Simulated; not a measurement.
# Pt: biaxial against axial strain, part 2 of 2

The task, for Pt: map the energy over biaxial and axial strain.

DFT PBEsol, scalar-relativistic, plane waves, PAW. The steps go on from the part before.

## Step 17: p = 0.000, q = -0.025

This is Pt in the hcp structure; at room conditions it is fcc.

Input file input.yaml:

```yaml
crystal:
  lattice:
    - [2.7606656158, 0.0, 0.0]
    - [-1.3803328079, 2.3908065546, 0.0]
    - [0.0, 0.0, 4.67233065]
  atoms:
    - { symbol: Pt, position: [0.6666666667, 0.3333333333, 0.75] }
    - { symbol: Pt, position: [0.3333333333, 0.6666666667, 0.25] }
basis:
  ecutwfc: 420
kpoints:
  mp_grid: { grid: [18, 18, 10] }
hamiltonian:
  xc: pbesol
scf:
  occupations: { method: gaussian, width: 0.15 }
output:
  forces: true
  stress: true
  eigenvalues: true
```

Started as:

```console
$ dft run input.yaml --threads 1 --pin off --max-ram 2560MiB --backend cpu --events-out ev --progress --plain --runs-dir out
```

Output (excerpt; [...] marks lines left out):

```text
[...]
SCF converged after 6 iterations
Free energy (F): -24767.519386 eV
[...]
E sigma→0 (E₀):  -24767.496679 eV
Entropy (-TS):   -0.045415 eV (-22.707 meV/atom)
Fermi energy:    22.530903 eV
[...]
--- Forces (eV/Å), atoms counted from 1 ---
  atom   1  Pt    -0.00000000    -0.00000000     0.00000000
  atom   2  Pt     0.00000000     0.00000000     0.00000000
[...]
--- Stress (GPa, compression-positive) ---
       -6.454589       0.000000       0.000000
        0.000000      -6.454589       0.000000
        0.000000       0.000000      -2.597709
  P = ⅓ Tr σ = -5.1690 GPa (-51.690 kbar)
--- Band table (eV; the first three rows and the last of 222) ---
  k-point 0: bands = ["-75.9156", "-75.8909", "-30.2201", "-29.9546", "-29.9546", "-29.9032", "-29.9032", "-29.8273", "12.4863", "15.2710", "18.5888", "18.9699", "18.9699", "19.3954", "19.3954", "20.4701", "20.4701", "21.7971", "22.2812", "22.2812", "27.6566", "37.3855"]
[...]
```

It took 11 s on 1 thread of Intel Xeon at 2.50GHz (Skylake/Cascade Lake), shared host; peak memory 0.4 GiB.

## Step 18: At p = 0.000, q = 0.025

input.yaml, as its differences from that of step 17:

```diff
@@ -4,3 +4,3 @@
     - [-1.3803328079, 2.3908065546, 0.0]
-    - [0.0, 0.0, 4.67233065]
+    - [0.0, 0.0, 4.91193735]
   atoms:
@@ -20 +20,5 @@
   eigenvalues: true
+  write_density: true
+  write_potential: true
+  elf: true
+  volumetric_format: npy
```

Started as:

```console
$ dft run input.yaml --threads 1 --pin off --max-ram 2560MiB --backend cpu --events-out ev --progress --plain --runs-dir out
```

Output (excerpt; [...] marks lines left out):

```text
[...]
SCF converged after 6 iterations
Free energy (F): -24767.415905 eV
[...]
E sigma→0 (E₀):  -24767.395810 eV
Entropy (-TS):   -0.040188 eV (-20.094 meV/atom)
Fermi energy:    21.027895 eV
[...]
--- Forces (eV/Å), atoms counted from 1 ---
  atom   1  Pt    -0.00000000    -0.00000000    -0.00000000
  atom   2  Pt     0.00000000     0.00000000     0.00000000
[...]
--- Stress (GPa, compression-positive) ---
      -14.188248       0.000000      -0.000000
        0.000000     -14.188248      -0.000000
       -0.000000      -0.000000     -17.258444
  P = ⅓ Tr σ = -15.2116 GPa (-152.116 kbar)
--- Band table (eV; the first three rows and the last of 222) ---
  k-point 0: bands = ["-77.2414", "-77.2270", "-31.4172", "-31.2947", "-31.2947", "-31.2639", "-31.2639", "-31.1441", "11.5347", "14.0744", "17.0746", "17.7225", "17.7225", "18.0368", "18.0368", "19.4707", "19.4707", "20.1928", "20.8499", "20.8499", "25.2216", "36.2245"]
[...]
```

Wall time 16 s (1 thread of Intel Xeon at 2.50GHz (Skylake/Cascade Lake), shared host); peak memory 0.42 GiB.

Density in a lattice plane of the grid's cell (edges 2.76 and 4.91 Å, at 0.333 of the third edge), which holds Pt.

Ten even steps from '0' (0.20 e/Å³) to '9' (11.57 e/Å³):
```
00000000000000
00000001122110
00000013455421
00000125798742
00000136899852
00000125788742
00000013455421
00000001122100
00000000000000
00000000000000
00000000000000
00000000000000
00000000000000
01111000000000
01111000000000
01111000000000
00000000000000
00000000000000
00000000000000
00000000000000
```
Columns run along the first of these edges and rows up along the second, over one cell in 14 and 20 even steps from the bottom left corner. Atoms in the plane (fractional): Pt at (0.67, 0.75).

ELF in the same plane.

Values, 12 rows by 6 columns:
```
0.25 0.21 0.25 0.37 0.41 0.37
0.32 0.26 0.33 0.62 0.66 0.61
0.35 0.29 0.36 0.66 0.67 0.65
0.32 0.26 0.33 0.62 0.66 0.61
0.25 0.21 0.25 0.38 0.42 0.37
0.22 0.20 0.22 0.23 0.23 0.23
0.25 0.27 0.25 0.23 0.22 0.23
0.32 0.40 0.33 0.25 0.24 0.25
0.35 0.45 0.36 0.26 0.26 0.26
0.32 0.40 0.33 0.25 0.24 0.25
0.25 0.27 0.25 0.23 0.22 0.23
0.21 0.20 0.22 0.23 0.22 0.23
```
Columns run along the first of these edges and rows up along the second, over one cell in 6 and 12 even steps from the bottom left corner. Atoms in the plane (fractional): Pt at (0.67, 0.75).

Both are smooth fields of the valence electrons: close to the nuclei they are not physical.

## Step 19: At p = 0.025, q = -0.050

input.yaml, as its differences from that of step 18:

```diff
@@ -2,5 +2,5 @@
   lattice:
-    - [2.7606656158, 0.0, 0.0]
-    - [-1.3803328079, 2.3908065546, 0.0]
-    - [0.0, 0.0, 4.91193735]
+    - [2.8296822562, 0.0, 0.0]
+    - [-1.4148411281, 2.4505767185, 0.0]
+    - [0.0, 0.0, 4.5525273]
   atoms:
@@ -20,5 +20 @@
   eigenvalues: true
-  write_density: true
-  write_potential: true
-  elf: true
-  volumetric_format: npy
```

Started as:

```console
$ dft run input.yaml --threads 1 --pin off --max-ram 2560MiB --backend cpu --events-out ev --progress --plain --runs-dir out
```

Output (excerpt; [...] marks lines left out):

```text
[...]
SCF converged after 6 iterations
Free energy (F): -24767.438040 eV
[...]
E sigma→0 (E₀):  -24767.410883 eV
Entropy (-TS):   -0.054314 eV (-27.157 meV/atom)
Fermi energy:    21.848300 eV
[...]
--- Forces (eV/Å), atoms counted from 1 ---
  atom   1  Pt     0.00000000     0.00000000     0.00000000
  atom   2  Pt     0.00000000    -0.00000000     0.00000000
[...]
--- Stress (GPa, compression-positive) ---
      -13.285345       0.000000      -0.000000
        0.000000     -13.285345      -0.000000
       -0.000000      -0.000000      -4.651826
  P = ⅓ Tr σ = -10.4075 GPa (-104.075 kbar)
--- Band table (eV; the first three rows and the last of 222) ---
  k-point 0: bands = ["-76.5225", "-76.4940", "-30.9054", "-30.5696", "-30.5696", "-30.5053", "-30.5053", "-30.4882", "12.0404", "14.9682", "18.4148", "18.4361", "18.4361", "18.9328", "18.9328", "19.4990", "19.4990", "21.5661", "21.5661", "21.5949", "27.4534", "36.4711"]
[...]
```

Run time: 12 s. Hardware: 1 thread of Intel Xeon at 2.50GHz (Skylake/Cascade Lake), shared host; peak memory 0.41 GiB.

## Step 20: Point p = 0.025, q = 0.000

input.yaml, as its differences from that of step 19:

```diff
@@ -4,3 +4,3 @@
     - [-1.4148411281, 2.4505767185, 0.0]
-    - [0.0, 0.0, 4.5525273]
+    - [0.0, 0.0, 4.792134]
   atoms:
```

Started as:

```console
$ dft run input.yaml --threads 1 --pin off --max-ram 2560MiB --backend cpu --events-out ev --progress --plain --runs-dir out
```

Output (excerpt; [...] marks lines left out):

```text
Warning: RAYON_NUM_THREADS=1 ignored (pool sized by the plan → 1); use --threads N
[...]
[... 3 set-up lines as earlier in the session ...]
[...]
Crystal: 2 atoms, lattice volume = 33.230 Å³
Basis set: ecut = 420 eV, 653 PW (Γ), exchange–correlation on 40×40×72 points (8 copies of the dense FFT grid, shifted against one another)
[...]
Entropy (-TS):   -0.050980 eV (-25.490 meV/atom)
Fermi energy:    20.350256 eV
[...]
--- Forces (eV/Å), atoms counted from 1 ---
  atom   1  Pt    -0.00000000    -0.00000000    -0.00000000
  atom   2  Pt     0.00000000     0.00000000     0.00000000
[...]
--- Stress (GPa, compression-positive) ---
      -21.949492       0.000000      -0.000000
        0.000000     -21.949492       0.000000
       -0.000000       0.000000     -17.778822
  P = ⅓ Tr σ = -20.5593 GPa (-205.593 kbar)
--- Band table (eV; the first three rows and the last of 222) ---
[... band rows left out ...]
[...]
```

Wall time 13 s (1 thread of Intel Xeon at 2.50GHz (Skylake/Cascade Lake), shared host); peak memory 0.41 GiB.

## Step 21: p = 0.025, q = 0.050

input.yaml, as its differences from that of step 20:

```diff
@@ -4,3 +4,3 @@
     - [-1.4148411281, 2.4505767185, 0.0]
-    - [0.0, 0.0, 4.792134]
+    - [0.0, 0.0, 5.0317407]
   atoms:
```

Started as:

```console
$ dft run input.yaml --threads 1 --pin off --max-ram 2560MiB --backend cpu --events-out ev --progress --plain --runs-dir out
```

Output (excerpt; [...] marks lines left out):

```text
[...]
SCF converged after 6 iterations
Free energy (F): -24767.085246 eV
[...]
E sigma→0 (E₀):  -24767.062320 eV
Entropy (-TS):   -0.045851 eV (-22.926 meV/atom)
Fermi energy:    18.995458 eV
[...]
--- Forces (eV/Å), atoms counted from 1 ---
  atom   1  Pt     0.00000000     0.00000000    -0.00000000
  atom   2  Pt     0.00000000    -0.00000000     0.00000000
[...]
--- Stress (GPa, compression-positive) ---
      -26.765997       0.000000      -0.000000
        0.000000     -26.765997       0.000000
       -0.000000       0.000000     -26.284973
  P = ⅓ Tr σ = -26.6057 GPa (-266.057 kbar)
--- Band table (eV; the first three rows and the last of 222) ---
  k-point 0: bands = ["-79.0413", "-79.0315", "-33.1763", "-33.1229", "-33.1229", "-33.0995", "-33.0995", "-32.9726", "10.2438", "12.7100", "15.4942", "16.0615", "16.0615", "16.3377", "16.3377", "17.6166", "17.6166", "18.4948", "18.8349", "18.8349", "22.7789", "34.1335"]
[...]
```

It took 12 s on 1 thread of Intel Xeon at 2.50GHz (Skylake/Cascade Lake), shared host; peak memory 0.41 GiB.

## Step 22: p = 0.050, q = -0.025

input.yaml, as its differences from that of step 21:

```diff
@@ -2,5 +2,5 @@
   lattice:
-    - [2.8296822562, 0.0, 0.0]
-    - [-1.4148411281, 2.4505767185, 0.0]
-    - [0.0, 0.0, 5.0317407]
+    - [2.8986988966, 0.0, 0.0]
+    - [-1.4493494483, 2.5103468823, 0.0]
+    - [0.0, 0.0, 4.67233065]
   atoms:
```

Started as:

```console
$ dft run input.yaml --threads 1 --pin off --max-ram 2560MiB --backend cpu --events-out ev --progress --plain --runs-dir out
```

Output (excerpt; [...] marks lines left out):

```text
[...]
SCF converged after 6 iterations
Free energy (F): -24767.171874 eV
[...]
E sigma→0 (E₀):  -24767.141562 eV
Entropy (-TS):   -0.060624 eV (-30.312 meV/atom)
Fermi energy:    19.732149 eV
[...]
--- Forces (eV/Å), atoms counted from 1 ---
  atom   1  Pt    -0.00000000     0.00000000    -0.00000000
  atom   2  Pt     0.00000000    -0.00000000     0.00000000
[...]
--- Stress (GPa, compression-positive) ---
      -25.822348       0.000000      -0.000000
       -0.000000     -25.822348      -0.000000
       -0.000000      -0.000000     -19.563572
  P = ⅓ Tr σ = -23.7361 GPa (-237.361 kbar)
--- Band table (eV; the first three rows and the last of 222) ---
  k-point 0: bands = ["-78.3910", "-78.3717", "-32.7048", "-32.4566", "-32.4566", "-32.4081", "-32.4081", "-32.3927", "10.6994", "13.5531", "16.6826", "16.7200", "16.7200", "17.1523", "17.1523", "17.6686", "17.6686", "19.4881", "19.4881", "19.7447", "24.8058", "34.4411"]
[...]
```

Run time: 12 s. Hardware: 1 thread of Intel Xeon at 2.50GHz (Skylake/Cascade Lake), shared host; peak memory 0.41 GiB.

## Step 23: At p = 0.050, q = 0.025

input.yaml, as its differences from that of step 22:

```diff
@@ -4,3 +4,3 @@
     - [-1.4493494483, 2.5103468823, 0.0]
-    - [0.0, 0.0, 4.67233065]
+    - [0.0, 0.0, 4.91193735]
   atoms:
```

Started as:

```console
$ dft run input.yaml --threads 1 --pin off --max-ram 2560MiB --backend cpu --events-out ev --progress --plain --runs-dir out
```

Output (excerpt; [...] marks lines left out):

```text
[...]
SCF converged after 6 iterations
Free energy (F): -24766.915605 eV
[...]
E sigma→0 (E₀):  -24766.887119 eV
Entropy (-TS):   -0.056971 eV (-28.486 meV/atom)
Fermi energy:    18.381501 eV
[...]
--- Forces (eV/Å), atoms counted from 1 ---
  atom   1  Pt    -0.00000000    -0.00000000     0.00000000
  atom   2  Pt     0.00000000     0.00000000     0.00000000
[...]
--- Stress (GPa, compression-positive) ---
      -31.275510       0.000000       0.000000
        0.000000     -31.275510       0.000000
        0.000000       0.000000     -27.010320
  P = ⅓ Tr σ = -29.8538 GPa (-298.538 kbar)
--- Band table (eV; the first three rows and the last of 222) ---
  k-point 0: bands = ["-79.5834", "-79.5720", "-33.7804", "-33.6689", "-33.6689", "-33.6394", "-33.6394", "-33.5614", "9.8548", "12.4874", "15.2821", "15.5914", "15.5914", "15.9167", "15.9167", "16.7814", "16.7814", "18.1889", "18.1889", "18.2555", "22.5644", "33.3823"]
[...]
```

Run time: 12 s. Hardware: 1 thread of Intel Xeon at 2.50GHz (Skylake/Cascade Lake), shared host; peak memory 0.42 GiB.

## Step 24: At p = -0.025, q = -0.025

input.yaml, as its differences from that of step 23:

```diff
@@ -2,5 +2,5 @@
   lattice:
-    - [2.8986988966, 0.0, 0.0]
-    - [-1.4493494483, 2.5103468823, 0.0]
-    - [0.0, 0.0, 4.91193735]
+    - [2.6916489754, 0.0, 0.0]
+    - [-1.3458244877, 2.3310363908, 0.0]
+    - [0.0, 0.0, 4.67233065]
   atoms:
```

Started as:

```console
$ dft run input.yaml --threads 1 --pin off --max-ram 2560MiB --backend cpu --events-out ev --progress --plain --runs-dir out
```

Output (excerpt; [...] marks lines left out):

```text
[...]
SCF converged after 6 iterations
Free energy (F): -24767.502855 eV
[...]
E sigma→0 (E₀):  -24767.484106 eV
Entropy (-TS):   -0.037498 eV (-18.749 meV/atom)
Fermi energy:    24.093350 eV
[...]
--- Forces (eV/Å), atoms counted from 1 ---
  atom   1  Pt    -0.00000000     0.00000000     0.00000000
  atom   2  Pt    -0.00000000     0.00000000     0.00000000
[...]
--- Stress (GPa, compression-positive) ---
       11.137121      -0.000000       0.000000
       -0.000000      11.137121       0.000000
        0.000000       0.000000       8.124796
  P = ⅓ Tr σ = 10.1330 GPa (101.330 kbar)
--- Band table (eV; the first three rows and the last of 222) ---
  k-point 0: bands = ["-74.5324", "-74.5044", "-28.8404", "-28.5434", "-28.5434", "-28.4909", "-28.4909", "-28.4001", "13.4939", "16.2213", "19.6202", "20.2173", "20.2173", "20.6360", "20.6360", "22.0532", "22.0532", "22.9551", "23.8508", "23.8508", "29.2508", "38.9880"]
[...]
```

Run time: 11 s. Hardware: 1 thread of Intel Xeon at 2.50GHz (Skylake/Cascade Lake), shared host; peak memory 0.4 GiB.

## Step 25: Point p = -0.025, q = 0.025

input.yaml, as its differences from that of step 24:

```diff
@@ -4,3 +4,3 @@
     - [-1.3458244877, 2.3310363908, 0.0]
-    - [0.0, 0.0, 4.67233065]
+    - [0.0, 0.0, 4.91193735]
   atoms:
```

Started as:

```console
$ dft run input.yaml --threads 1 --pin off --max-ram 2560MiB --backend cpu --events-out ev --progress --plain --runs-dir out
```

Output (excerpt; [...] marks lines left out):

```text
Warning: RAYON_NUM_THREADS=1 ignored (pool sized by the plan → 1); use --threads N
[...]
[... 3 set-up lines as earlier in the session ...]
[...]
Crystal: 2 atoms, lattice volume = 30.819 Å³
Basis set: ecut = 420 eV, 635 PW (Γ), exchange–correlation on 36×36×72 points (8 copies of the dense FFT grid, shifted against one another)
[...]
Entropy (-TS):   -0.033211 eV (-16.605 meV/atom)
Fermi energy:    22.505375 eV
[...]
--- Forces (eV/Å), atoms counted from 1 ---
  atom   1  Pt     0.00000000    -0.00000000     0.00000000
  atom   2  Pt     0.00000000     0.00000000     0.00000000
[...]
--- Stress (GPa, compression-positive) ---
        1.744964      -0.000000       0.000000
        0.000000       1.744964       0.000000
        0.000000       0.000000     -10.701516
  P = ⅓ Tr σ = -2.4039 GPa (-24.039 kbar)
--- Band table (eV; the first three rows and the last of 222) ---
[... band rows left out ...]
[...]
```

Wall time 11 s (1 thread of Intel Xeon at 2.50GHz (Skylake/Cascade Lake), shared host); peak memory 0.41 GiB.

## Step 26: p = 0.025, q = -0.025

input.yaml, as its differences from that of step 25:

```diff
@@ -2,5 +2,5 @@
   lattice:
-    - [2.6916489754, 0.0, 0.0]
-    - [-1.3458244877, 2.3310363908, 0.0]
-    - [0.0, 0.0, 4.91193735]
+    - [2.8296822562, 0.0, 0.0]
+    - [-1.4148411281, 2.4505767185, 0.0]
+    - [0.0, 0.0, 4.67233065]
   atoms:
```

Started as:

```console
$ dft run input.yaml --threads 1 --pin off --max-ram 2560MiB --backend cpu --events-out ev --progress --plain --runs-dir out
```

Output (excerpt; [...] marks lines left out):

```text
[...]
SCF converged after 6 iterations
Free energy (F): -24767.394899 eV
[...]
E sigma→0 (E₀):  -24767.368157 eV
Entropy (-TS):   -0.053483 eV (-26.742 meV/atom)
Fermi energy:    21.079138 eV
[...]
--- Forces (eV/Å), atoms counted from 1 ---
  atom   1  Pt     0.00000000    -0.00000000     0.00000000
  atom   2  Pt     0.00000000     0.00000000     0.00000000
[...]
--- Stress (GPa, compression-positive) ---
      -18.231263      -0.000000       0.000000
        0.000000     -18.231263       0.000000
        0.000000       0.000000     -11.793691
  P = ⅓ Tr σ = -16.0854 GPa (-160.854 kbar)
--- Band table (eV; the first three rows and the last of 222) ---
  k-point 0: bands = ["-77.1991", "-77.1773", "-31.5065", "-31.2550", "-31.2550", "-31.2050", "-31.2050", "-31.1562", "11.5576", "14.3840", "17.6104", "17.8066", "17.8066", "18.2367", "18.2367", "19.0124", "19.0124", "20.7299", "20.8307", "20.8307", "26.1773", "35.8723"]
[...]
```

Wall time 11 s (1 thread of Intel Xeon at 2.50GHz (Skylake/Cascade Lake), shared host); peak memory 0.41 GiB.

## Step 27: At p = 0.025, q = 0.025

input.yaml, as its differences from that of step 26:

```diff
@@ -4,3 +4,3 @@
     - [-1.4148411281, 2.4505767185, 0.0]
-    - [0.0, 0.0, 4.67233065]
+    - [0.0, 0.0, 4.91193735]
   atoms:
```

Started as:

```console
$ dft run input.yaml --threads 1 --pin off --max-ram 2560MiB --backend cpu --events-out ev --progress --plain --runs-dir out
```

Output (excerpt; [...] marks lines left out):

```text
[...]
SCF converged after 6 iterations
Free energy (F): -24767.212515 eV
[...]
E sigma→0 (E₀):  -24767.188457 eV
Entropy (-TS):   -0.048117 eV (-24.058 meV/atom)
Fermi energy:    19.656687 eV
[...]
--- Forces (eV/Å), atoms counted from 1 ---
  atom   1  Pt     0.00000000    -0.00000000    -0.00000000
  atom   2  Pt     0.00000000     0.00000000     0.00000000
[...]
--- Stress (GPa, compression-positive) ---
      -24.710710       0.000000      -0.000000
        0.000000     -24.710710       0.000000
       -0.000000       0.000000     -22.612590
  P = ⅓ Tr σ = -24.0113 GPa (-240.113 kbar)
--- Band table (eV; the first three rows and the last of 222) ---
  k-point 0: bands = ["-78.4566", "-78.4437", "-32.6407", "-32.5299", "-32.5299", "-32.4997", "-32.4997", "-32.3960", "10.6617", "13.2546", "16.1540", "16.6202", "16.6202", "16.9408", "16.9408", "18.0715", "18.0715", "19.1857", "19.4672", "19.4672", "23.8448", "34.7713"]
[...]
```

Wall time 12 s (1 thread of Intel Xeon at 2.50GHz (Skylake/Cascade Lake), shared host); peak memory 0.41 GiB.

## Step 28: Results of the scan

Energy above the undisturbed cell in meV/atom; points alike by symmetry are filled in, and a dash was not computed:

```csv
p \ q,-0.050,-0.025,0.000,0.025,0.050
-0.050,161.9,98.3,67.5,62.6,78.1
-0.025,25.2,-8.6,-14.8,1.1,33.9
0.000,-11.5,-16.8,0.0,34.9,83.9
0.025,23.8,45.4,84.0,136.6,200.2
0.050,110.2,156.9,215.9,285.1,362.2
```

Pressure in GPa:

| p \ q | -0.050 | -0.025 | 0.000 | 0.025 | 0.050 |
| --- | --- | --- | --- | --- | --- |
| -0.050 | 42.0 | 31.3 | 22.7 | 15.8 | 10.3 |
| -0.025 | 18.9 | 10.1 | 3.1 | -2.4 | -6.7 |
| 0.000 | 1.9 | -5.2 | -10.8 | -15.2 | -18.6 |
| 0.025 | -10.4 | -16.1 | -20.6 | -24.0 | -26.6 |
| 0.050 | -19.3 | -23.7 | -27.2 | -29.9 | -31.8 |

## Step 29: Results

The summary covers parts 1 to 2.

| quantity | value |
| --- | --- |
| highest point | 362.2 meV/atom at (p, q) = (0.050, 0.050) |
| lowest point away from the origin | -16.8 meV/atom at (0.000, -0.025) |

What this shows: Of the points run, the lowest is (0.000, -0.025), 16.8 meV/atom below the undisturbed cell, which was taken as given and not relaxed at this level. At |p| = |q| = 0.050, points where p and q have the same sign cost 262.0 meV/atom on average, those of opposite sign 94.2: stretching in the plane is cheaper with a contraction along z. Spin-orbit coupling is left out for Pt.
